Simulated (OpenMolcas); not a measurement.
**Ho³⁺ among point charges: CASSCF levels and susceptibility**

Aim: the splitting of the states of Ho³⁺ in the field of 8 point charges, its lowest levels with spin-orbit coupling and its magnetic susceptibility.

The numbers are computed with OpenMolcas 26.06 (state-averaged CASSCF, spin-orbit coupling by RASSI with atomic mean-field integrals), except any that are marked as measured or tabulated.

## 1. What is computed

- Species: Ho³⁺ (holmium, Z = 67, 64 electrons)
- Basis: ANO-RCC-VDZP [7s6p4d2f1g], 68 functions
- Scalar Hamiltonian: DKH2, point nucleus
- Inactive shells: 1s 2s 2p 3s 3p 3d 4s 4p 4d 5s 5p
- Active space: 10 electrons in 7 orbitals (4f)
- Some configurations of this space: 4f10
- Orbitals: optimised for the highest spin of each parity, averaged over all roots

The outer shells:

4f10
```
4f [↑↓][↑↓][↑↓][↑ ][↑ ][↑ ][↑ ]
```

The ion sits among 8 point charges of -1 e arranged as a hexagonal bipyramid (D6h), 2.31 Å from the ion, with the axial distance 2.564 Å.

The work runs as a chain of OpenMolcas steps in one folder; each step below is one input file. Labels, J, g values, rates, χT and fits are worked out afterwards by a script from the matrices that RASSI stores. The input lists half of the charges; inversion (Group=XYZ) makes the rest.

## 2. GATEWAY and SEWARD: basis and integrals

Input file a.inp:

```
&GATEWAY
Coord
1

Ho 0.0 0.0 0.0
Basis=ANO-RCC-VDZP
Group=XYZ
NoMove
AngMom=0.0 0.0 0.0
AMFI
XField
4 Angstrom 0
2.310000 0.000000 0.000000 -1.000000
1.155000 2.000519 0.000000 -1.000000
1.155000 -2.000519 0.000000 -1.000000
0.000000 0.000000 2.564100 -1.000000
&SEWARD
```

The run is started by

```bash
$ OMP_NUM_THREADS=1 MOLCAS_MEM=2252 MOLCAS_PROJECT=a pymolcas a.inp > a.log
```

The program printed:

```text
Basis set label: HO.ANO-RCC...7S6P4D2F1G.

      Electronic valence basis set:
      ------------------
      Associated Effective Charge  67.000000 au
      Associated Actual Charge     67.000000 au
      Nuclear Model: Point charge

      Shell  nPrim  nBasis  Cartesian Spherical Contaminant
         s      25       7        X
         p      22       6        X
         d      15       4                 X
         f      11       2                 X
         g       4       1                 X
                  Relativistic Douglas-Kroll-Hess integrals:
                    - DKH order of Hamiltonian: 2
                    - DKH order of Properties : 0
                  Atomic mean-field integrals
```

## 3. CASSCF: quintets of even parity, 35 roots

Input file a.inp:

```
&RASSCF
FileOrb=start.orb
Symmetry=1
Spin=5
nActEl=10 0 0
Inactive=15 12
Ras2=0 7
CIRoot=35 35 1
SDav=35
CIMx=300
Iter=120 100
PrWF=0.3
OrbListing=Nothing
MaxOrb=0
>>> COPY $Project.JobIph JOB001
```

The run is started by

```bash
$ OMP_NUM_THREADS=1 MOLCAS_MEM=2252 MOLCAS_PROJECT=a pymolcas a.inp > a.log
```

start.orb holds the contracted functions of the basis, ordered by shell, or the orbitals of the step before.

The program printed:

```text
Wave function specifications:
      -----------------------------

      Number of closed shell electrons          54
      Number of electrons in active shells      10
      Max number of holes in RAS1 space          0
      Max nr of electrons in RAS3 space          0
      Number of inactive orbitals               27
      Number of active orbitals                  7
      Number of secondary orbitals              34
      Spin quantum number                      2.0
      State symmetry                             1
Orbital specifications:
      -----------------------

      Symmetry species                           1   2
                                                ag  au
      Frozen orbitals                            0   0
      Inactive orbitals                         15  12
      Active orbitals                            0   7
      RAS1 orbitals                              0   0
      RAS2 orbitals                              0   7
      RAS3 orbitals                              0   0
      Secondary orbitals                        21  13
      Deleted orbitals                           0   0
      Number of basis functions                 36  32
      Number of CSFs                            35
      Number of root(s) required                35
      Iter CI   SX   CI       RASSCF       Energy    max ROT     max BLB   max BLB  Level Ln srch  Step   QN
          iter iter root      energy       change     param      element    value   shift minimum  type update
 Nr of preliminary CI iterations:   1
      Total energies have been shifted. Add               -12000.00 au
        1   1    8    0  -608.70135753    0.00E+00  -6.89E-02   19  32 2  3.26E-01*  0.00   0.00    SX    NO
        2   1   10    0  -608.74415208   -4.28E-02*  7.21E-02   14  27 2 -3.03E-01*  0.02   0.00    SX    NO
        3   1    8    0  -608.73620182    7.95E-03*  7.04E-02   16  29 2  3.25E-01*  0.00   0.00    SX    NO
        4   1   10    0  -608.74537993   -9.18E-03*  7.07E-02   16  29 2 -2.97E-01*  0.02   0.00    SX    NO
        5   1    8    0  -608.73692258    8.46E-03*  2.19E-02   16  29 2  3.25E-01*  0.00   0.49    LS   YES
        6   1    8    0  -608.82943260   -9.25E-02*  2.52E-02   16  29 2  1.25E-01*  0.00   1.63    SX   YES
        7   1    9    0  -608.83551549   -6.08E-03*  2.07E-02   16  29 2 -9.59E-02*  0.00   0.56    SX   YES
        8   1    8    0  -608.83782210   -2.31E-03*  1.83E-02   16  29 2  8.59E-02*  0.00   0.53    SX   YES
        9   1    9    0  -608.83951518   -1.69E-03*  1.66E-02   16  29 2 -7.49E-02*  0.00   0.53    SX   YES
       10   1    8    0  -608.84032541   -8.10E-04*  1.54E-02   16  29 2  7.06E-02*  0.00   0.52    SX   YES
        ...
       26   1    8    0  -608.84317395    8.79E-06*  7.72E-03   16  29 2  4.79E-02*  0.00   0.50    SX   YES
       27   1    8    0  -608.84518617   -2.01E-03*  2.27E-03   16  29 2 -1.99E-02*  0.00   0.70    QN   YES
       28   1    6    0  -608.84561359   -4.27E-04*  1.35E-05   12  25 2  7.45E-05   0.00   1.00    QN   YES
       29   1    4    0  -608.84561359   -5.16E-09  -2.48E-06   12  25 2  7.51E-06   0.00   1.09    QN   YES
      Convergence after 29 iterations
       30   1    4    0  -608.84561359   -9.82E-11  -2.48E-06   17  20 2  6.59E-07   0.00   1.09    QN   YES
      Natural orbitals and occupation numbers for root  1
      sym 2:   1.163594   1.679237   1.679237   1.791050   1.163594   1.283385   1.239903
      Natural orbitals and occupation numbers for root  2
      sym 2:   1.237356   1.632991   1.612714   1.762644   1.040097   1.387286   1.326912
      Natural orbitals and occupation numbers for root  3
      sym 2:   1.030522   1.540020   1.806209   1.429458   1.436693   1.563307   1.193791
::    RASSCF root number  1 Total energy: -12608.92797381
::    RASSCF root number  2 Total energy: -12608.92780779
::    RASSCF root number  3 Total energy: -12608.92780779
::    RASSCF root number  4 Total energy: -12608.92737036
::    RASSCF root number  5 Total energy: -12608.92737036
::    RASSCF root number  6 Total energy: -12608.92696037
::    RASSCF root number  7 Total energy: -12608.92647529
::    RASSCF root number  8 Total energy: -12608.92609287
::    RASSCF root number  9 Total energy: -12608.92609287
::    RASSCF root number 10 Total energy: -12608.92569584
::    RASSCF root number 11 Total energy: -12608.92569584
::    RASSCF root number 12 Total energy: -12608.92541652
::    RASSCF root number 13 Total energy: -12608.92541037
::    RASSCF root number 14 Total energy: -12608.84814104
::    RASSCF root number 15 Total energy: -12608.84789792
::    RASSCF root number 16 Total energy: -12608.84575082
::    RASSCF root number 17 Total energy: -12608.84553761
::    RASSCF root number 18 Total energy: -12608.84553761
::    RASSCF root number 19 Total energy: -12608.84460412
::    RASSCF root number 20 Total energy: -12608.84460412
::    RASSCF root number 21 Total energy: -12608.84424304
::    RASSCF root number 22 Total energy: -12608.80012018
::    RASSCF root number 23 Total energy: -12608.79974787
::    RASSCF root number 24 Total energy: -12608.79943436
::    RASSCF root number 25 Total energy: -12608.79943436
::    RASSCF root number 26 Total energy: -12608.79901765
::    RASSCF root number 27 Total energy: -12608.79901765
::    RASSCF root number 28 Total energy: -12608.79883839
::    RASSCF root number 29 Total energy: -12608.79883839
::    RASSCF root number 30 Total energy: -12608.79864213
```

## 4. Reference wave functions, triplets of even parity, 162 roots

Input file a.inp:

```
&RASSCF
FileOrb=start.orb
Symmetry=1
Spin=3
nActEl=10 0 0
Inactive=15 12
Ras2=0 7
CIRoot=162 162 1
SDav=210
CIMx=300
Iter=120 100
PrWF=0.3
OrbListing=Nothing
MaxOrb=0
CIOnly
>>> COPY $Project.JobIph JOB002
```

The program printed:

```text
Wave function specifications:
      -----------------------------

      Number of closed shell electrons          54
      Number of electrons in active shells      10
      Max number of holes in RAS1 space          0
      Max nr of electrons in RAS3 space          0
      Number of inactive orbitals               27
      Number of active orbitals                  7
      Number of secondary orbitals              34
      Spin quantum number                      1.0
      State symmetry                             1
Orbital specifications:
      -----------------------

      Symmetry species                           1   2
                                                ag  au
      Frozen orbitals                            0   0
      Inactive orbitals                         15  12
      Active orbitals                            0   7
      RAS1 orbitals                              0   0
      RAS2 orbitals                              0   7
      RAS3 orbitals                              0   0
      Secondary orbitals                        21  13
      Deleted orbitals                           0   0
      Number of basis functions                 36  32
      Number of CSFs                           210
      Number of root(s) required               162
      Iter CI   SX   CI       RASSCF       Energy    max ROT     max BLB   max BLB  Level Ln srch  Step   QN
          iter iter root      energy       change     param      element    value   shift minimum  type update
 Nr of preliminary CI iterations:   1
        1   1    0    0-12608.73566388    0.00E+00   0.00E+00   17  30 2 -9.96E-03*  0.00   0.00    SX    NO
      Natural orbitals and occupation numbers for root  1
      sym 2:   1.396517   1.425843   1.475847   1.415395   1.476124   1.425845   1.384429
      Natural orbitals and occupation numbers for root  2
      sym 2:   1.396517   1.425847   1.476124   1.415395   1.475848   1.425842   1.384429
      Natural orbitals and occupation numbers for root  3
      sym 2:   1.406881   1.454038   1.454038   1.507691   1.396285   1.396285   1.384780
::    RASSCF root number  1 Total energy: -12608.83052349
::    RASSCF root number  2 Total energy: -12608.83052349
::    RASSCF root number  3 Total energy: -12608.83035100
::    RASSCF root number  4 Total energy: -12608.83034873
::    RASSCF root number  5 Total energy: -12608.83021827
::    RASSCF root number  6 Total energy: -12608.83021827
::    RASSCF root number  7 Total energy: -12608.83013969
::    RASSCF root number  8 Total energy: -12608.83013969
::    RASSCF root number  9 Total energy: -12608.83011525
::    RASSCF root number 10 Total energy: -12608.83008231
::    RASSCF root number 11 Total energy: -12608.83007846
::    RASSCF root number 12 Total energy: -12608.83007846
::    RASSCF root number 13 Total energy: -12608.83006985
::    RASSCF root number 14 Total energy: -12608.83006985
::    RASSCF root number 15 Total energy: -12608.83006449
::    RASSCF root number 16 Total energy: -12608.80471666
::    RASSCF root number 17 Total energy: -12608.80457003
::    RASSCF root number 18 Total energy: -12608.80457003
::    RASSCF root number 19 Total energy: -12608.80411215
::    RASSCF root number 20 Total energy: -12608.80411215
::    RASSCF root number 21 Total energy: -12608.80342658
::    RASSCF root number 22 Total energy: -12608.80326475
::    RASSCF root number 23 Total energy: -12608.80246395
::    RASSCF root number 24 Total energy: -12608.80246395
::    RASSCF root number 25 Total energy: -12608.80193320
::    RASSCF root number 26 Total energy: -12608.80193320
::    RASSCF root number 27 Total energy: -12608.79393842
::    RASSCF root number 28 Total energy: -12608.79378043
::    RASSCF root number 29 Total energy: -12608.79378043
::    RASSCF root number 30 Total energy: -12608.79337300
```

CIOnly: the orbitals of an earlier block are kept, and only the CI is solved.

## 5. Reference wave functions, singlets of even parity, 162 roots

Input file a.inp:

```
&RASSCF
FileOrb=start.orb
Symmetry=1
Spin=1
nActEl=10 0 0
Inactive=15 12
Ras2=0 7
CIRoot=162 162 1
SDav=196
CIMx=300
Iter=120 100
PrWF=0.3
OrbListing=Nothing
MaxOrb=0
CIOnly
>>> COPY $Project.JobIph JOB003
```

The program printed:

```text
Wave function specifications:
      -----------------------------

      Number of closed shell electrons          54
      Number of electrons in active shells      10
      Max number of holes in RAS1 space          0
      Max nr of electrons in RAS3 space          0
      Number of inactive orbitals               27
      Number of active orbitals                  7
      Number of secondary orbitals              34
      Spin quantum number                      0.0
      State symmetry                             1
Orbital specifications:
      -----------------------

      Symmetry species                           1   2
                                                ag  au
      Frozen orbitals                            0   0
      Inactive orbitals                         15  12
      Active orbitals                            0   7
      RAS1 orbitals                              0   0
      RAS2 orbitals                              0   7
      RAS3 orbitals                              0   0
      Secondary orbitals                        21  13
      Deleted orbitals                           0   0
      Number of basis functions                 36  32
      Number of CSFs                           196
      Number of root(s) required               162
      Iter CI   SX   CI       RASSCF       Energy    max ROT     max BLB   max BLB  Level Ln srch  Step   QN
          iter iter root      energy       change     param      element    value   shift minimum  type update
 Nr of preliminary CI iterations:   1
        1   1    0    0-12608.65413699    0.00E+00   0.00E+00   17  30 2 -1.68E-02*  0.00   0.00    SX    NO
      Natural orbitals and occupation numbers for root  1
      sym 2:   1.224960   1.500783   1.354552   1.859794   1.354554   1.501417   1.203940
      Natural orbitals and occupation numbers for root  2
      sym 2:   1.224960   1.501417   1.354554   1.859794   1.354552   1.500783   1.203940
      Natural orbitals and occupation numbers for root  3
      sym 2:   1.326077   1.323081   1.808665   1.112717   1.810594   1.323112   1.295753
::    RASSCF root number  1 Total energy: -12608.77340077
::    RASSCF root number  2 Total energy: -12608.77340077
::    RASSCF root number  3 Total energy: -12608.77261140
::    RASSCF root number  4 Total energy: -12608.77261140
::    RASSCF root number  5 Total energy: -12608.77196444
::    RASSCF root number  6 Total energy: -12608.77195169
::    RASSCF root number  7 Total energy: -12608.77138060
::    RASSCF root number  8 Total energy: -12608.77138060
::    RASSCF root number  9 Total energy: -12608.77087821
::    RASSCF root number 10 Total energy: -12608.77087821
::    RASSCF root number 11 Total energy: -12608.77057641
::    RASSCF root number 12 Total energy: -12608.77022798
::    RASSCF root number 13 Total energy: -12608.77003212
::    RASSCF root number 14 Total energy: -12608.77003212
::    RASSCF root number 15 Total energy: -12608.76984194
::    RASSCF root number 16 Total energy: -12608.76984194
::    RASSCF root number 17 Total energy: -12608.76977521
::    RASSCF root number 18 Total energy: -12608.75404559
::    RASSCF root number 19 Total energy: -12608.75404559
::    RASSCF root number 20 Total energy: -12608.75351808
::    RASSCF root number 21 Total energy: -12608.75330998
::    RASSCF root number 22 Total energy: -12608.75330998
::    RASSCF root number 23 Total energy: -12608.74229838
::    RASSCF root number 24 Total energy: -12608.74179302
::    RASSCF root number 25 Total energy: -12608.74179302
::    RASSCF root number 26 Total energy: -12608.74042474
::    RASSCF root number 27 Total energy: -12608.74042474
::    RASSCF root number 28 Total energy: -12608.73897271
::    RASSCF root number 29 Total energy: -12608.73881917
::    RASSCF root number 30 Total energy: -12608.73833190
```

CIOnly: the orbitals of an earlier block are kept, and only the CI is solved.

(Continued in part 2 of 2.)

The OpenMolcas run behind this took 82 s on one thread (processor not recorded).
